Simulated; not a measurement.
# C₂H₁₀BOP: one molecule under many settings

Aim: run C₂H₁₀BOP under a spread of inputs, and see what each costs and gives.

Method: the settings change from run to run; program: unnamed code, Gaussian basis.

**1. The molecule**

The structure was relaxed beforehand with PBE0-D4 in a triple-zeta def2 set.

15 atoms, charge 0, spin multiplicity 1.

Atoms are counted from 1 here; the program's logs count them from 0.

Bond lengths: C1–B2 1.574 Å, C1–H6 1.097 Å, C1–H7 1.094 Å, C1–H8 1.093 Å, B2–C3 1.569 Å, B2–O4 1.367 Å, C3–H9 1.097 Å, C3–H10 1.094 Å, C3–H11 1.091 Å, O4–H12 0.961 Å, P5–H13 1.420 Å, P5–H14 1.417 Å, P5–H15 1.418 Å. Angles: B2–C1–H6 108.3°, B2–C1–H7 114.5°, B2–C1–H8 112.0°, H6–C1–H7 107.2°, H6–C1–H8 106.1°, H7–C1–H8 108.2°, C1–B2–C3 122.2°, C1–B2–O4 121.0°, C3–B2–O4 116.8°, B2–C3–H9 109.5°, B2–C3–H10 111.4°, B2–C3–H11 113.1°, H9–C3–H10 105.8°, H9–C3–H11 107.8°, H10–C3–H11 108.9°, B2–O4–H12 112.6°, H13–P5–H14 93.7°, H13–P5–H15 93.5° and more.

Geometry (Å):

```xyz
15

C    -1.3569    0.0500    1.4389
B    -0.3829   -0.7404    0.4883
C     1.1054   -1.0429    0.8820
O    -0.8032   -1.1953   -0.7299
P     0.6619    1.7018   -1.7790
H    -1.0878    1.1125    1.4025
H    -2.4147   -0.0261    1.1692
H    -1.2472   -0.2545    2.4833
H     1.1263   -1.7793    1.6944
H     1.6036   -0.1516    1.2751
H     1.6945   -1.4423    0.0545
H    -1.7279   -0.9974   -0.8992
H     1.3405    2.6949   -2.5344
H     1.6304    0.7033   -2.0504
H    -0.1641    1.3166   -2.8658
```

**2. r2SCAN50/x2c-TZVPPall**

This run has unrestricted orbitals, D3(BJ) dispersion, high accuracy.

Input file in.yaml:

```yaml
crystal:
  periodic: [false, false, false]
  atoms:
    - {symbol: C, position_ang: [-1.356853, 0.050045, 1.438879]}
    - {symbol: B, position_ang: [-0.382890, -0.740375, 0.488276]}
    - {symbol: C, position_ang: [1.105444, -1.042907, 0.882012]}
    - {symbol: O, position_ang: [-0.803178, -1.195315, -0.729936]}
    - {symbol: P, position_ang: [0.661855, 1.701820, -1.778982]}
    - {symbol: H, position_ang: [-1.087795, 1.112541, 1.402531]}
    - {symbol: H, position_ang: [-2.414678, -0.026118, 1.169164]}
    - {symbol: H, position_ang: [-1.247220, -0.254478, 2.483334]}
    - {symbol: H, position_ang: [1.126257, -1.779275, 1.694364]}
    - {symbol: H, position_ang: [1.603643, -0.151560, 1.275058]}
    - {symbol: H, position_ang: [1.694517, -1.442348, 0.054535]}
    - {symbol: H, position_ang: [-1.727932, -0.997403, -0.899227]}
    - {symbol: H, position_ang: [1.340548, 2.694857, -2.534359]}
    - {symbol: H, position_ang: [1.630395, 0.703251, -2.050367]}
    - {symbol: H, position_ang: [-0.164113, 1.316565, -2.865779]}
basis:
  gaussian: {orbitals: x2c-TZVPPall}
magnetization: {spin_polarized: true, initial_magnetization: 0}
hamiltonian: {xc: {name: r2SCAN50}, dispersion: d3bj}
accuracy: high
output: {forces: true}
```

Run with:

```bash
dft run in.yaml --threads 4 --pin off --events-out ev --progress --plain --max-ram 10444MiB
```

Log, shortened:

```text
Warning: the engine holds no damping parameters fitted to this dispersion correction and functional, so the run takes those fitted to r2scan50 beside the three-body term, which d3bj leaves out (hamiltonian.dispersion, under Limitations)
Functional definition: r2SCAN50
  name "r2SCAN50"
  cite "Bursch, Neugebauer, Ehlert & Grimme, J. Chem. Phys. 156, 134105 (2022) doi:10.1063/5.0086040"
  cite "Furness, Kaplan, Ning, Perdew & Sun, J. Phys. Chem. Lett. 11, 8208 (2020) doi:10.1021/acs.jpclett.0c02405"
  cite "Furness, Kaplan, Ning, Perdew & Sun, J. Phys. Chem. Lett. 11, 9248 (2020) doi:10.1021/acs.jpclett.0c03077"
  parent r2scan
[...]
5554 factors; integrals over basis functions are off by at most 5.6e-8 eV
[...]
mean field -14273.15018881 eV, -524.5285947502 hartree, gradient 6.2e-8 eV, S^2 0.000000; 0 other end points of the search recorded, 0 dependent functions left out
[...]
reference -14273.15019073 eV, -524.5285948206 hartree; 25, 25 occupied and 281, 281 virtual orbitals, 5554 factors
Total energy: -14273.25991267 eV, -524.5326270276 hartree
Relativity: scalar
Atom 0 at    -1.356853     0.050045     1.438879 Å, force    -0.094407     0.103914     0.106103 eV/Å
Atom 1 at    -0.382890    -0.740375     0.488276 Å, force    -0.049894    -0.106988    -0.250096 eV/Å
Atom 2 at     1.105444    -1.042907     0.882012 Å, force     0.151547    -0.025859     0.069104 eV/Å
Atom 3 at    -0.803178    -1.195315    -0.729936 Å, force    -0.605666     0.338123     0.300698 eV/Å
Atom 4 at     0.661855     1.701820    -1.778982 Å, force     0.186335    -0.096472    -0.484499 eV/Å
Atom 5 at    -1.087795     1.112541     1.402531 Å, force    -0.071615    -0.317168     0.003208 eV/Å
Atom 6 at    -2.414678    -0.026118     1.169164 Å, force     0.327422     0.015901     0.073092 eV/Å
Atom 7 at    -1.247220    -0.254478     2.483334 Å, force    -0.024806     0.083823    -0.320772 eV/Å
Atom 8 at     1.126257    -1.779275     1.694364 Å, force    -0.018025     0.216333    -0.242232 eV/Å
Atom 9 at     1.603643    -0.151560     1.275058 Å, force    -0.154381    -0.261114    -0.119389 eV/Å
Atom 10 at     1.694517    -1.442348     0.054535 Å, force    -0.193116     0.127016     0.246140 eV/Å
Atom 11 at    -1.727932    -0.997403    -0.899227 Å, force     0.737362    -0.160208     0.127935 eV/Å
Atom 12 at     1.340548     2.694857    -2.534359 Å, force    -0.140882    -0.183210     0.175313 eV/Å
Atom 13 at     1.630395     0.703251    -2.050367 Å, force    -0.192504     0.188836     0.081230 eV/Å
Atom 14 at    -0.164113     1.316565    -2.865779 Å, force     0.142631     0.077072     0.234164 eV/Å
Dipole moment:    -0.194236     0.101790    -0.015383 e Å
```

Run time: 64 s. Hardware: 4 threads of Arm Neoverse V1, shared host; peak memory 3.5 GiB.

Largest force 0.765 eV/Å, dipole 1.06 D, ⟨S²⟩ 0.000.

**3. wB97X-V/aug-cc-pVDZ**

Set apart from the defaults: charge +1, multiplicity 2, high accuracy.

in.yaml: that of step 2 with these lines changed.

```diff
@@ -19,5 +19,6 @@
 basis:
-  gaussian: {orbitals: x2c-TZVPPall}
-magnetization: {spin_polarized: true, initial_magnetization: 0}
-hamiltonian: {xc: {name: r2SCAN50}, dispersion: d3bj}
+  gaussian: {orbitals: aug-cc-pVDZ}
+total_charge: 1
+magnetization: {spin_polarized: true, initial_magnetization: 1}
+hamiltonian: {xc: {name: wB97X-V}}
 accuracy: high
```

Launched as before.

Log, shortened:

```text
Functional definition: wB97X-V
  name "wB97X-V"
  cite "Mardirossian & Head-Gordon, Phys. Chem. Chem. Phys. 16, 9904 (2014) doi:10.1039/C3CP54374A"
  cite "Becke, J. Chem. Phys. 107, 8554 (1997) doi:10.1063/1.475007"
  cite "Vydrov & Van Voorhis, J. Chem. Phys. 133, 244103 (2010) doi:10.1063/1.3521275"
[...]
      + integral(e_c_pw_opposite_spin*poly(b97_u_opposite, cos0, cos1)) + vv10(b, c)
4151 factors; integrals over basis functions are off by at most 3.5e-9 eV
826 factors; integrals over basis functions are off by at most 2.3e-9 eV
[...]
mean field -14238.25205297 eV, -523.2461119127 hartree, gradient 1.9e-8 eV, S^2 0.752852; 2 other end points of the search recorded, 0 dependent functions left out
[...]
reference -14238.25205219 eV, -523.2461118843 hartree; 25, 24 occupied and 184, 185 virtual orbitals, 4151 factors
Total energy: -14238.25205219 eV, -523.2461118843 hartree
[...]
Atom 5 at    -1.087795     1.112541     1.402531 Å, force     0.102307     0.359298     0.065072 eV/Å
Atom 6 at    -2.414678    -0.026118     1.169164 Å, force    -0.217809    -0.051106    -0.065917 eV/Å
Atom 7 at    -1.247220    -0.254478     2.483334 Å, force     0.054876    -0.017663     0.199684 eV/Å
Atom 8 at     1.126257    -1.779275     1.694364 Å, force    -0.084664    -0.093976     0.143658 eV/Å
Atom 9 at     1.603643    -0.151560     1.275058 Å, force     0.173648     0.181382     0.202349 eV/Å
Atom 10 at     1.694517    -1.442348     0.054535 Å, force     0.136152    -0.152204    -0.224643 eV/Å
Atom 11 at    -1.727932    -0.997403    -0.899227 Å, force    -0.376869    -0.219676    -0.021144 eV/Å
Atom 12 at     1.340548     2.694857    -2.534359 Å, force    -0.061764     0.970355     0.851093 eV/Å
Atom 13 at     1.630395     0.703251    -2.050367 Å, force     0.151954    -0.459927     1.114575 eV/Å
Atom 14 at    -0.164113     1.316565    -2.865779 Å, force    -1.058756    -0.022499     0.574584 eV/Å
Dipole moment:     0.309218     1.225766    -1.087686 e Å
```

It took 2.5 min on 4 threads of Arm Neoverse V1, shared host; peak memory 2.6 GiB.

Largest force 2.749 eV/Å, ⟨S²⟩ 0.753.

**4. B2PLYP/6-31G**

This run has multiplicity 3.

in.yaml: that of step 3 with these lines changed.

```diff
@@ -19,7 +19,5 @@
 basis:
-  gaussian: {orbitals: aug-cc-pVDZ}
-total_charge: 1
-magnetization: {spin_polarized: true, initial_magnetization: 1}
-hamiltonian: {xc: {name: wB97X-V}}
-accuracy: high
+  gaussian: {orbitals: 6-31G}
+magnetization: {spin_polarized: true, initial_magnetization: 2}
+hamiltonian: {xc: {name: B2PLYP}}
 output: {forces: true}
```

Launched as before.

Log, shortened:

```text
Functional definition: B2PLYP
  name "B2PLYP"
  cite "Grimme, J. Chem. Phys. 124, 034108 (2006) doi:10.1063/1.2148954"
  cite "Becke, Phys. Rev. A 38, 3098 (1988) doi:10.1103/PhysRevA.38.3098"
  cite "Lee, Yang & Parr, Phys. Rev. B 37, 785 (1988) doi:10.1103/PhysRevB.37.785"
[...]
915 factors; integrals over basis functions are off by at most 2.3e-4 eV
[...]
mean field -14225.42956708 eV, -522.7748942479 hartree, gradient 1.8e-6 eV, S^2 2.004529; 3 other end points of the search recorded, 0 dependent functions left out
9 core orbitals not correlated: weight in the atoms' cores, before any rotation towards them, 1.000 or more for the frozen orbitals, at most 0.000 for the correlated occupied ones
reference -14225.42973259 eV, -522.7749003300 hartree; 17, 15 occupied and 43, 45 virtual orbitals, 915 factors
second order -14.00960689 eV of doubles, -0.00000000 eV of singles
[...]
Atom 5 at    -1.087795     1.112541     1.402531 Å, force    -0.016964     0.171295     0.041486 eV/Å
Atom 6 at    -2.414678    -0.026118     1.169164 Å, force    -0.127645    -0.015549    -0.016242 eV/Å
Atom 7 at    -1.247220    -0.254478     2.483334 Å, force     0.019691    -0.068221     0.072460 eV/Å
Atom 8 at     1.126257    -1.779275     1.694364 Å, force    -0.001655    -0.109748     0.090549 eV/Å
Atom 9 at     1.603643    -0.151560     1.275058 Å, force     0.087225     0.108134     0.016676 eV/Å
Atom 10 at     1.694517    -1.442348     0.054535 Å, force     0.008379     0.006039    -0.104126 eV/Å
Atom 11 at    -1.727932    -0.997403    -0.899227 Å, force    -0.752261    -0.040133    -0.533395 eV/Å
Atom 12 at     1.340548     2.694857    -2.534359 Å, force    -0.162017     1.063097     0.760951 eV/Å
Atom 13 at     1.630395     0.703251    -2.050367 Å, force     1.121223    -2.495319    -0.065991 eV/Å
Atom 14 at    -0.164113     1.316565    -2.865779 Å, force    -2.098098    -1.530418    -2.035241 eV/Å
Dipole moment:    -0.281348     0.174858     0.156315 e Å
```

Wall time 11 s (4 threads of Arm Neoverse V1, shared host); peak memory 0.29 GiB.

Largest force 3.413 eV/Å, dipole 1.76 D, ⟨S²⟩ 2.005.

**5. r2SCANh/aug-pcseg-2**

in.yaml: that of step 4 with these lines changed.

```diff
@@ -19,5 +19,4 @@
 basis:
-  gaussian: {orbitals: 6-31G}
-magnetization: {spin_polarized: true, initial_magnetization: 2}
-hamiltonian: {xc: {name: B2PLYP}}
+  gaussian: {orbitals: aug-pcseg-2}
+hamiltonian: {xc: {name: r2SCANh}}
 output: {forces: true}
```

The command is unchanged.

Log, shortened:

```text
Functional definition: r2SCANh
  name "r2SCANh"
  cite "Bursch, Neugebauer, Ehlert & Grimme, J. Chem. Phys. 156, 134105 (2022) doi:10.1063/5.0086040"
  cite "Furness, Kaplan, Ning, Perdew & Sun, J. Phys. Chem. Lett. 11, 8208 (2020) doi:10.1021/acs.jpclett.0c02405"
  cite "Furness, Kaplan, Ning, Perdew & Sun, J. Phys. Chem. Lett. 11, 9248 (2020) doi:10.1021/acs.jpclett.0c03077"
  parent r2scan
[...]
1738 factors; their error is unknown
[...]
mean field -14249.39559938 eV, -523.6556296898 hartree, gradient 8.0e-5 eV, S^2 0.000000; 0 other end points of the search recorded, 0 dependent functions left out
[...]
reference -14249.39562591 eV, -523.6556306650 hartree; 25, 25 occupied and 439, 439 virtual orbitals, 1738 factors
Total energy: -14249.39562591 eV, -523.6556306650 hartree
Atom 0 at    -1.356853     0.050045     1.438879 Å, force    -0.026241     0.015007     0.027143 eV/Å
[...]
Atom 5 at    -1.087795     1.112541     1.402531 Å, force    -0.029051    -0.097167     0.017711 eV/Å
Atom 6 at    -2.414678    -0.026118     1.169164 Å, force     0.091790     0.012365     0.023488 eV/Å
Atom 7 at    -1.247220    -0.254478     2.483334 Å, force    -0.010597     0.039200    -0.087128 eV/Å
Atom 8 at     1.126257    -1.779275     1.694364 Å, force     0.003930     0.067299    -0.066962 eV/Å
Atom 9 at     1.603643    -0.151560     1.275058 Å, force    -0.039961    -0.087428    -0.026178 eV/Å
Atom 10 at     1.694517    -1.442348     0.054535 Å, force    -0.047994     0.034990     0.078506 eV/Å
Atom 11 at    -1.727932    -0.997403    -0.899227 Å, force     0.140868    -0.029716     0.022578 eV/Å
Atom 12 at     1.340548     2.694857    -2.534359 Å, force    -0.025386    -0.039744     0.023513 eV/Å
Atom 13 at     1.630395     0.703251    -2.050367 Å, force    -0.035453     0.032342     0.008908 eV/Å
Atom 14 at    -0.164113     1.316565    -2.865779 Å, force     0.030695     0.012353     0.037256 eV/Å
Dipole moment:    -0.184509     0.091875    -0.026454 e Å
```

It took 24 s on 4 threads of Arm Neoverse V1, shared host; peak memory 2.4 GiB.

Largest force 0.158 eV/Å, dipole 1.00 D.

**6. HSE06/def2-mTZVPP**

Options: coordinates scaled by 1.12, D3(BJ) with three-body dispersion.

Input file in.yaml:

```yaml
crystal:
  periodic: [false, false, false]
  atoms:
    - {symbol: C, position_ang: [-1.519675, 0.056050, 1.611544]}
    - {symbol: B, position_ang: [-0.428837, -0.829220, 0.546869]}
    - {symbol: C, position_ang: [1.238097, -1.168056, 0.987853]}
    - {symbol: O, position_ang: [-0.899560, -1.338752, -0.817528]}
    - {symbol: P, position_ang: [0.741278, 1.906039, -1.992460]}
    - {symbol: H, position_ang: [-1.218330, 1.246046, 1.570835]}
    - {symbol: H, position_ang: [-2.704440, -0.029252, 1.309463]}
    - {symbol: H, position_ang: [-1.396887, -0.285015, 2.781334]}
    - {symbol: H, position_ang: [1.261408, -1.992788, 1.897687]}
    - {symbol: H, position_ang: [1.796081, -0.169747, 1.428065]}
    - {symbol: H, position_ang: [1.897859, -1.615430, 0.061079]}
    - {symbol: H, position_ang: [-1.935283, -1.117092, -1.007135]}
    - {symbol: H, position_ang: [1.501414, 3.018240, -2.838482]}
    - {symbol: H, position_ang: [1.826042, 0.787641, -2.296411]}
    - {symbol: H, position_ang: [-0.183807, 1.474553, -3.209673]}
basis:
  gaussian: {orbitals: def2-mTZVPP}
hamiltonian: {xc: {name: HSE06}, dispersion: d3bjatm}
output: {forces: true}
```

Launched as before.

Log, shortened:

```text
Functional definition: HSE06
  name "HSE06"
  cite "Heyd, Scuseria & Ernzerhof, J. Chem. Phys. 118, 8207 (2003) doi:10.1063/1.1564060"
  cite "Krukau, Vydrov, Izmaylov & Scuseria, J. Chem. Phys. 125, 224106 (2006) doi:10.1063/1.2404663"
  cite "Heyd & Scuseria, J. Chem. Phys. 120, 7274 (2004) doi:10.1063/1.1668634"
  cite "Ernzerhof & Perdew, J. Chem. Phys. 109, 3313 (1998) doi:10.1063/1.476928"
  cite "Perdew, Burke & Ernzerhof, Phys. Rev. Lett. 77, 3865 (1996) doi:10.1103/PhysRevLett.77.3865"
  parent pbe
[...]
  # The whole range is PBE's own exchange, as in plane waves. The composition of these papers is wPBEh.
[...]
1481 factors; integrals over basis functions are off by at most 1.2e-3 eV
130 factors; integrals over basis functions are off by at most 4.7e-7 eV
[...]
Atom 5 at    -1.218330     1.246046     1.570835 Å, force    -0.752454    -2.989886     0.077060 eV/Å
Atom 6 at    -2.704440    -0.029252     1.309463 Å, force     3.051302     0.175101     0.727554 eV/Å
Atom 7 at    -1.396887    -0.285015     2.781334 Å, force    -0.283917     0.819884    -3.011435 eV/Å
Atom 8 at     1.261408    -1.992788     1.897687 Å, force    -0.106543     2.065101    -2.312927 eV/Å
Atom 9 at     1.796081    -0.169747     1.428065 Å, force    -1.479387    -2.506112    -1.166658 eV/Å
Atom 10 at     1.897859    -1.615430     0.061079 Å, force    -1.747716     1.169867     2.366936 eV/Å
Atom 11 at    -1.935283    -1.117092    -1.007135 Å, force     3.961029    -0.689771     1.034831 eV/Å
Atom 12 at     1.501414     3.018240    -2.838482 Å, force    -1.135191    -1.761206     1.195800 eV/Å
Atom 13 at     1.826042     0.787641    -2.296411 Å, force    -1.657689     1.734104     0.352323 eV/Å
Atom 14 at    -0.183807     1.474553    -3.209673 Å, force     1.504196     0.652682     1.787640 eV/Å
Dipole moment:    -0.179278     0.112857     0.036309 e Å
```

It took 3 s on 4 threads of Arm Neoverse V1, shared host; peak memory 0.39 GiB.

Largest force 4.436 eV/Å, dipole 1.03 D.

**7. revPBE0/cc-pVTZ**

Options: charge -1, multiplicity 2, a point charge of 2.00 e beside it.

Input file in.yaml:

```yaml
crystal:
  periodic: [false, false, false]
  atoms:
    - {symbol: C, position_ang: [-1.356853, 0.050045, 1.438879]}
    - {symbol: B, position_ang: [-0.382890, -0.740375, 0.488276]}
    - {symbol: C, position_ang: [1.105444, -1.042907, 0.882012]}
    - {symbol: O, position_ang: [-0.803178, -1.195315, -0.729936]}
    - {symbol: P, position_ang: [0.661855, 1.701820, -1.778982]}
    - {symbol: H, position_ang: [-1.087795, 1.112541, 1.402531]}
    - {symbol: H, position_ang: [-2.414678, -0.026118, 1.169164]}
    - {symbol: H, position_ang: [-1.247220, -0.254478, 2.483334]}
    - {symbol: H, position_ang: [1.126257, -1.779275, 1.694364]}
    - {symbol: H, position_ang: [1.603643, -0.151560, 1.275058]}
    - {symbol: H, position_ang: [1.694517, -1.442348, 0.054535]}
    - {symbol: H, position_ang: [-1.727932, -0.997403, -0.899227]}
    - {symbol: H, position_ang: [1.340548, 2.694857, -2.534359]}
    - {symbol: H, position_ang: [1.630395, 0.703251, -2.050367]}
    - {symbol: H, position_ang: [-0.164113, 1.316565, -2.865779]}
basis:
  gaussian: {orbitals: cc-pVTZ, point_charges: [{charge: 2.00, position_ang: [4.464, 0.756, 0.756]}]}
total_charge: -1
magnetization: {spin_polarized: true, initial_magnetization: 1}
hamiltonian: {xc: {name: revPBE0}}
```

The command is unchanged.

Log, shortened:

```text
Functional definition: revPBE0
  name "revPBE0"
  cite "Zhang & Yang, Phys. Rev. Lett. 80, 890 (1998) doi:10.1103/PhysRevLett.80.890"
  cite "Adamo & Barone, J. Chem. Phys. 110, 6158 (1999) doi:10.1063/1.478522"
  cite "Perdew, Burke & Ernzerhof, Phys. Rev. Lett. 77, 3865 (1996) doi:10.1103/PhysRevLett.77.3865"
[...]
1609 factors; their error is unknown
[...]
mean field -14256.55776539 eV, -523.9188344362 hartree, gradient 7.8e-5 eV, S^2 0.750943; 0 other end points of the search recorded, 0 dependent functions left out
reference -14256.55781352 eV, -523.9188362048 hartree; 26, 25 occupied and 268, 269 virtual orbitals, 1609 factors
Total energy: -14256.55781352 eV, -523.9188362048 hartree
```

Wall time 9 s (4 threads of Arm Neoverse V1, shared host); peak memory 1.1 GiB.

⟨S²⟩ 0.751.

**8. B2GP-PLYP/def2-SVP**

Set apart from the defaults: charge +1, multiplicity 2, relativity set to scalar, the search for lower states set to off.

in.yaml: that of step 7 with these lines changed.

```diff
@@ -19,5 +19,7 @@
 basis:
-  gaussian: {orbitals: cc-pVTZ, point_charges: [{charge: 2.00, position_ang: [4.464, 0.756, 0.756]}]}
-total_charge: -1
+  gaussian: {orbitals: def2-SVP}
+total_charge: 1
 magnetization: {spin_polarized: true, initial_magnetization: 1}
-hamiltonian: {xc: {name: revPBE0}}
+hamiltonian: {xc: {name: B2GP-PLYP}, pseudopotentials: {relativity: scalar}}
+scf: {lower_state_search: off}
+output: {forces: true}
```

The command is unchanged.

Log, shortened:

```text
Functional definition: B2GP-PLYP
  name "B2GP-PLYP"
  cite "Karton, Tarnopolsky, Lamère, Schatz & Martin, J. Phys. Chem. A 112, 12868 (2008) doi:10.1021/jp801805p"
  cite "Becke, Phys. Rev. A 38, 3098 (1988) doi:10.1103/PhysRevA.38.3098"
  cite "Lee, Yang & Parr, Phys. Rev. B 37, 785 (1988) doi:10.1103/PhysRevB.37.785"
[...]
1245 factors; integrals over basis functions are off by at most 1.4e-3 eV
[...]
mean field -14236.97198506 eV, -523.1990702847 hartree, gradient 3.8e-6 eV, S^2 0.752505; 0 other end points of the search recorded, 0 dependent functions left out
9 core orbitals not correlated: weight in the atoms' cores, before any rotation towards them, 1.000 or more for the frozen orbitals, at most 0.000 for the correlated occupied ones
reference -14236.97212194 eV, -523.1990753151 hartree; 16, 15 occupied and 99, 100 virtual orbitals, 1245 factors
[...]
Atom 6 at    -2.414678    -0.026118     1.169164 Å, force    -0.153090    -0.020241    -0.026559 eV/Å
Atom 7 at    -1.247220    -0.254478     2.483334 Å, force     0.057106    -0.017698     0.136138 eV/Å
Atom 8 at     1.126257    -1.779275     1.694364 Å, force    -0.059395    -0.070173     0.095536 eV/Å
Atom 9 at     1.603643    -0.151560     1.275058 Å, force     0.154594     0.119559     0.181621 eV/Å
Atom 10 at     1.694517    -1.442348     0.054535 Å, force     0.136112    -0.148437    -0.129607 eV/Å
Atom 11 at    -1.727932    -0.997403    -0.899227 Å, force    -0.301220    -0.211988     0.056082 eV/Å
Atom 12 at     1.340548     2.694857    -2.534359 Å, force    -0.203355     0.860560     1.068603 eV/Å
Atom 13 at     1.630395     0.703251    -2.050367 Å, force    -0.027057    -0.284616     1.286168 eV/Å
Atom 14 at    -0.164113     1.316565    -2.865779 Å, force    -0.993884     0.065066     0.847604 eV/Å
Dipole moment:     0.334982     1.385746    -1.280250 e Å
Checks for a lower state left out: starts, cluster_reference, orbital_swaps, neighbouring_geometries, increment
```

It took 12 s on 4 threads of Arm Neoverse V1, shared host; peak memory 0.82 GiB.

Largest force 3.514 eV/Å, ⟨S²⟩ 0.753.

[end of part 1 of 2]
